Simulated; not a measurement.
**In: energies, forces and stress near the listed structure**

A set of self-consistent runs on In under further strains and shifts, swapped elements, distortions that keep the symmetry, other functionals, to map its energy surface near the listed cell.

Computed with an electronic-structure code (DFT PBE, scalar-relativistic, plane waves, PAW, unless a step's input says otherwise).

### Step 1. Starting point

The structure is trigonal, space group R-3m (No. 166). Conventional cell: a = 3.339 Å, b = 3.339 Å, c = 24.622 Å, α = 90.00°, β = 90.00°, γ = 120.00°. In (site symmetry -3m) has 12 In at 3.34 to 3.35 Å as nearest neighbours. In (site symmetry 3m) has 12 In at 3.34 to 3.35 Å as nearest neighbours.

Coordinates:

```
In
1.0
     1.66964    0.96397    8.20746
    -1.66964    0.96397    8.20746
     0.00000   -1.92793    8.20746
In
3
Direct
  0.00000 0.00000 0.00000
  0.77801 0.77801 0.77801
  0.22199 0.22199 0.22199
```

The structure comes from the Materials Project (structure only).

### Step 2. A distortion that keeps the symmetry

What differs from the listed cell: strain xx, yy, zz, yz, xz, xy = -6.8, -6.8, +2.2, +0.0, +0.0, +0.0 %; atoms moved by 0.06 Å root mean square, at most 0.07 Å.

input.yaml reads:

```yaml
crystal:
  lattice:
    - [1.5561682985, 0.8984541861, 8.38835574]
    - [-1.5561682985, 0.8984541861, 8.38835574]
    - [0.0, -1.7969083721, 8.38835574]
  atoms:
    - { symbol: In, position: [0.0, 0.0, 0.0] }
    - { symbol: In, position: [0.7809967063, 0.7809967063, 0.7809967063] }
    - { symbol: In, position: [0.2190032937, 0.2190032937, 0.2190032937] }
basis:
  ecutwfc: 420
kpoints:
  mp_grid: { grid: [15, 15, 15] }
hamiltonian:
  xc: pbe
scf:
  occupations: { method: gaussian, width: 0.1 }
output:
  forces: true
  stress: true
  eigenvalues: true
```

On the command line:

```bash
dft run input.yaml --threads 1 --pin off --max-ram 1331MiB --backend cpu --events-out ev --progress --plain --runs-dir out
```

What it wrote, shortened:

```text
Warning: RAYON_NUM_THREADS=1 ignored (pool sized by the plan → 1); use --threads N
[...]
Pseudopotentials: kind: paw
Pseudopotential: In, paw, valence charge 13, recommended cutoff 420 eV (normal), In.paw
Functional definition: PBE
[...]
Crystal: 3 atoms, lattice volume = 70.369 Å³
Basis set: ecut = 420 eV, 1367 PW (Γ), FFT grids on a1−a3, a2−a3, a3, exchange–correlation on 48×48×120 points (8 copies of the dense FFT grid, shifted against one another)
Bands: 24, of which v1, the nominal top of the filled ones, is band 20 counted from 1 (19 counted from 0)
Symmetry: 12 space group operations
Space group: R-3m (ITA 166), of the structure as read, at distance tolerance 4.1e-5 Å
k-points: 344 of 3375
[...]
SCF iter   1: F=—  HF=-16793.165166 eV  |F-HF|=—  |Δ(HF+E_count)|=         —  Δρ=1.17e-3  dr2=8.66e-4  ethr=1.77e-3  ⟨swp⟩=5.7  Hψ=36397  notcnv=0
[...]
SCF iter   7: F=-16793.162172 eV  HF=-16793.162172 eV  |F-HF|=8.39e-9  |Δ(HF+E_count)|=   5.02e-7  Δρ=4.26e-6  dr2=8.50e-9  ethr=2.56e-10  ⟨swp⟩=5.4  Hψ=35918  notcnv=0
[...]
SCF converged after 7 iterations
Free energy (F): -16793.162172 eV
[...]
E sigma→0 (E₀):  -16793.159439 eV
Entropy (-TS):   -0.005466 eV (-1.822 meV/atom)
Fermi energy:    11.917073 eV
[...]
--- Forces (eV/Å), atoms counted from 1 ---
  atom   1  In    -0.00000000     0.00000000     0.00000000
  atom   2  In     0.00000000    -0.00000000    -0.43109900
  atom   3  In     0.00000000     0.00000000     0.43109900
[...]
--- Stress (GPa, compression-positive) ---
       10.723346       0.000000       0.000000
        0.000000      10.723346      -0.000000
        0.000000      -0.000000       6.257882
  P = ⅓ Tr σ = 9.2349 GPa (92.349 kbar)
--- Band table (eV; the first three rows and the last of 344) ---
  k-point 0: bands = ["-3.0669", "-3.0191", "-3.0099", "-2.9204", "-2.9204", "-2.9141", "-2.9141", "-2.8797", "-2.8797", "-2.6776", "-2.6776", "-2.5519", "-2.5519", "-2.5325", "-2.5325", "1.4852", "3.7418", "4.1396", "11.1497", "11.4720", "20.9408", "22.7042", "22.7042", "23.0591"]
[...]
```

Run time: 32 s. Hardware: 1 thread of an Arm CPU, shared host; peak memory 0.65 GiB.

### Step 3. A distortion of lower symmetry

What differs from the listed cell: strain xx, yy, zz, yz, xz, xy = -0.4, +4.5, -6.9, -1.2, +2.1, +4.2 %; atoms moved by 0.15 Å root mean square, at most 0.18 Å.

input.yaml reads:

```yaml
crystal:
  lattice:
    - [1.8764258774, 0.9780029417, 7.6618022406]
    - [-1.4508263707, 0.8376198782, 7.5917108871]
    - [0.0912244541, -2.1140461837, 7.6618063409]
  atoms:
    - { symbol: In, position: [-0.0126766323, 0.0, 0.0126766323] }
    - { symbol: In, position: [0.7547398347, 0.8245358233, 0.7420632024] }
    - { symbol: In, position: [0.2579367976, 0.1754641767, 0.2452601653] }
basis:
  ecutwfc: 420
kpoints:
  mp_grid: { grid: [12, 14, 12] }
hamiltonian:
  xc: pbe
scf:
  occupations: { method: gaussian, width: 0.1 }
output:
  forces: true
  stress: true
  eigenvalues: true
```

On the command line:

```bash
dft run input.yaml --threads 1 --pin off --max-ram 1331MiB --backend cpu --events-out ev --progress --plain --runs-dir out
```

What it wrote, shortened:

```text
Warning: crystal.lattice misses the space group found at crystal.symmetry.tolerance 1.0e-5 in a digit that the deck types, which is why this is a warning: making the lattice exact moves one of its numbers by a whole unit of that number's last typed decimal, or more. The operation that it [...]
Warning: RAYON_NUM_THREADS=1 ignored (pool sized by the plan → 1); use --threads N
[...]
Pseudopotentials: kind: paw
Pseudopotential: In, paw, valence charge 13, recommended cutoff 420 eV (normal), In.paw
Functional definition: PBE
[...]
Crystal: 3 atoms, lattice volume = 76.620 Å³
Basis set: ecut = 420 eV, 1513 PW (Γ), FFT grids on a1−a2, a2−a3, a2, exchange–correlation on 48×48×108 points (8 copies of the dense FFT grid, shifted against one another)
Bands: 24, of which v1, the nominal top of the filled ones, is band 20 counted from 1 (19 counted from 0)
Symmetry: 2 space group operations
Space group: C2 (ITA 5), of the structure as read, at distance tolerance 4.2e-5 Å
k-points: 554 of 2016 (time reversal used)
[...]
SCF iter   1: F=—  HF=-16793.385391 eV  |F-HF|=—  |Δ(HF+E_count)|=         —  Δρ=1.35e-3  dr2=4.51e-3  ethr=1.77e-3  ⟨swp⟩=5.7  Hψ=58203  notcnv=0
[...]
SCF iter   7: F=-16793.381763 eV  HF=-16793.381763 eV  |F-HF|=1.13e-8  |Δ(HF+E_count)|=   2.82e-8  Δρ=4.48e-6  dr2=1.51e-8  ethr=2.56e-10  ⟨swp⟩=5.9  Hψ=48928  notcnv=0
[...]
SCF converged after 7 iterations
Free energy (F): -16793.381763 eV
[...]
E sigma→0 (E₀):  -16793.378213 eV
Entropy (-TS):   -0.007100 eV (-2.367 meV/atom)
Fermi energy:    10.616287 eV
[...]
--- Forces (eV/Å), atoms counted from 1 ---
  atom   1  In     0.02219619     0.03844493     0.00000000
  atom   2  In    -0.07556385     0.01799690     0.49305654
  atom   3  In     0.05336776    -0.05644167    -0.49305655
[...]
--- Stress (GPa, compression-positive) ---
        3.288027      -0.281102      -0.383320
       -0.281102       2.963437       0.221309
       -0.383319       0.221309       5.271249
  P = ⅓ Tr σ = 3.8409 GPa (38.409 kbar)
--- Band table (eV; the first three rows and the last of 554) ---
  k-point 0: bands = ["-4.2120", "-4.1881", "-4.1373", "-4.1074", "-4.0861", "-4.0657", "-4.0352", "-4.0123", "-3.9722", "-3.9429", "-3.8714", "-3.8269", "-3.7868", "-3.7772", "-3.7031", "0.8243", "3.5097", "4.0053", "12.1206", "12.6174", "17.7262", "17.7826", "18.5527", "18.8497"]
[...]
```

It took 98 s on 1 thread of an Arm CPU, shared host; peak memory 0.95 GiB.

Sizes of the forces (eV/Å): In1 0.04, In2 0.50, In3 0.50.

### Step 4. A change within the space group

Against the listed cell: strain xx, yy, zz, yz, xz, xy = +4.1, +4.1, +1.1, +0.0, +0.0, +0.0 %; atoms moved by 0.10 Å root mean square, at most 0.12 Å.

input.yaml reads:

```yaml
crystal:
  lattice:
    - [1.7383256752, 1.0036227965, 8.2988943906]
    - [-1.7383256752, 1.0036227965, 8.2988943906]
    - [0.0, -2.007245593, 8.2988943906]
  atoms:
    - { symbol: In, position: [0.0, 0.0, 0.0] }
    - { symbol: In, position: [0.7730381295, 0.7730381295, 0.7730381295] }
    - { symbol: In, position: [0.2269618705, 0.2269618705, 0.2269618705] }
basis:
  ecutwfc: 420
kpoints:
  mp_grid: { grid: [15, 15, 15] }
hamiltonian:
  xc: pbe
scf:
  occupations: { method: gaussian, width: 0.1 }
output:
  forces: true
  stress: true
  eigenvalues: true
```

On the command line:

```bash
dft run input.yaml --threads 1 --pin off --max-ram 1331MiB --backend cpu --events-out ev --progress --plain --runs-dir out
```

What it wrote, shortened:

```text
Warning: RAYON_NUM_THREADS=1 ignored (pool sized by the plan → 1); use --threads N
[...]
Pseudopotentials: kind: paw
Pseudopotential: In, paw, valence charge 13, recommended cutoff 420 eV (normal), In.paw
Functional definition: PBE
[...]
Crystal: 3 atoms, lattice volume = 86.871 Å³
Basis set: ecut = 420 eV, 1719 PW (Γ), FFT grids on a1−a3, a2−a3, a3, exchange–correlation on 48×48×120 points (8 copies of the dense FFT grid, shifted against one another)
Bands: 24, of which v1, the nominal top of the filled ones, is band 20 counted from 1 (19 counted from 0)
Symmetry: 12 space group operations
Space group: R-3m (ITA 166), of the structure as read, at distance tolerance 4.4e-5 Å
k-points: 344 of 3375
[...]
SCF iter   1: F=—  HF=-16793.466737 eV  |F-HF|=—  |Δ(HF+E_count)|=         —  Δρ=1.46e-3  dr2=7.70e-3  ethr=1.77e-3  ⟨swp⟩=5.7  Hψ=35930  notcnv=0
[...]
SCF iter   7: F=-16793.463213 eV  HF=-16793.463213 eV  |F-HF|=6.87e-8  |Δ(HF+E_count)|=   1.19e-7  Δρ=1.14e-5  dr2=7.43e-8  ethr=2.56e-10  ⟨swp⟩=7.1  Hψ=37636  notcnv=0
[...]
SCF converged after 7 iterations
Free energy (F): -16793.463213 eV
[...]
E sigma→0 (E₀):  -16793.459544 eV
Entropy (-TS):   -0.007338 eV (-2.446 meV/atom)
Fermi energy:    8.908640 eV
[...]
--- Forces (eV/Å), atoms counted from 1 ---
  atom   1  In     0.00000000     0.00000000     0.00000000
  atom   2  In     0.00000000    -0.00000000     0.31365465
  atom   3  In     0.00000000     0.00000000    -0.31365465
[...]
--- Stress (GPa, compression-positive) ---
       -1.587833       0.000000       0.000000
        0.000000      -1.587833      -0.000000
        0.000000       0.000000      -0.553800
  P = ⅓ Tr σ = -1.2432 GPa (-12.432 kbar)
--- Band table (eV; the first three rows and the last of 344) ---
  k-point 0: bands = ["-5.7120", "-5.6825", "-5.6825", "-5.6483", "-5.6462", "-5.6462", "-5.6341", "-5.6136", "-5.6136", "-5.5484", "-5.5484", "-5.4636", "-5.4636", "-5.4195", "-5.4195", "-0.0420", "2.1294", "2.6861", "9.4646", "9.9386", "16.5207", "16.5207", "16.8143", "16.8143"]
[...]
```

Run time: 39 s. Hardware: 1 thread of an Arm CPU, shared host; peak memory 0.72 GiB.

(Continued in part 2 of 2.)
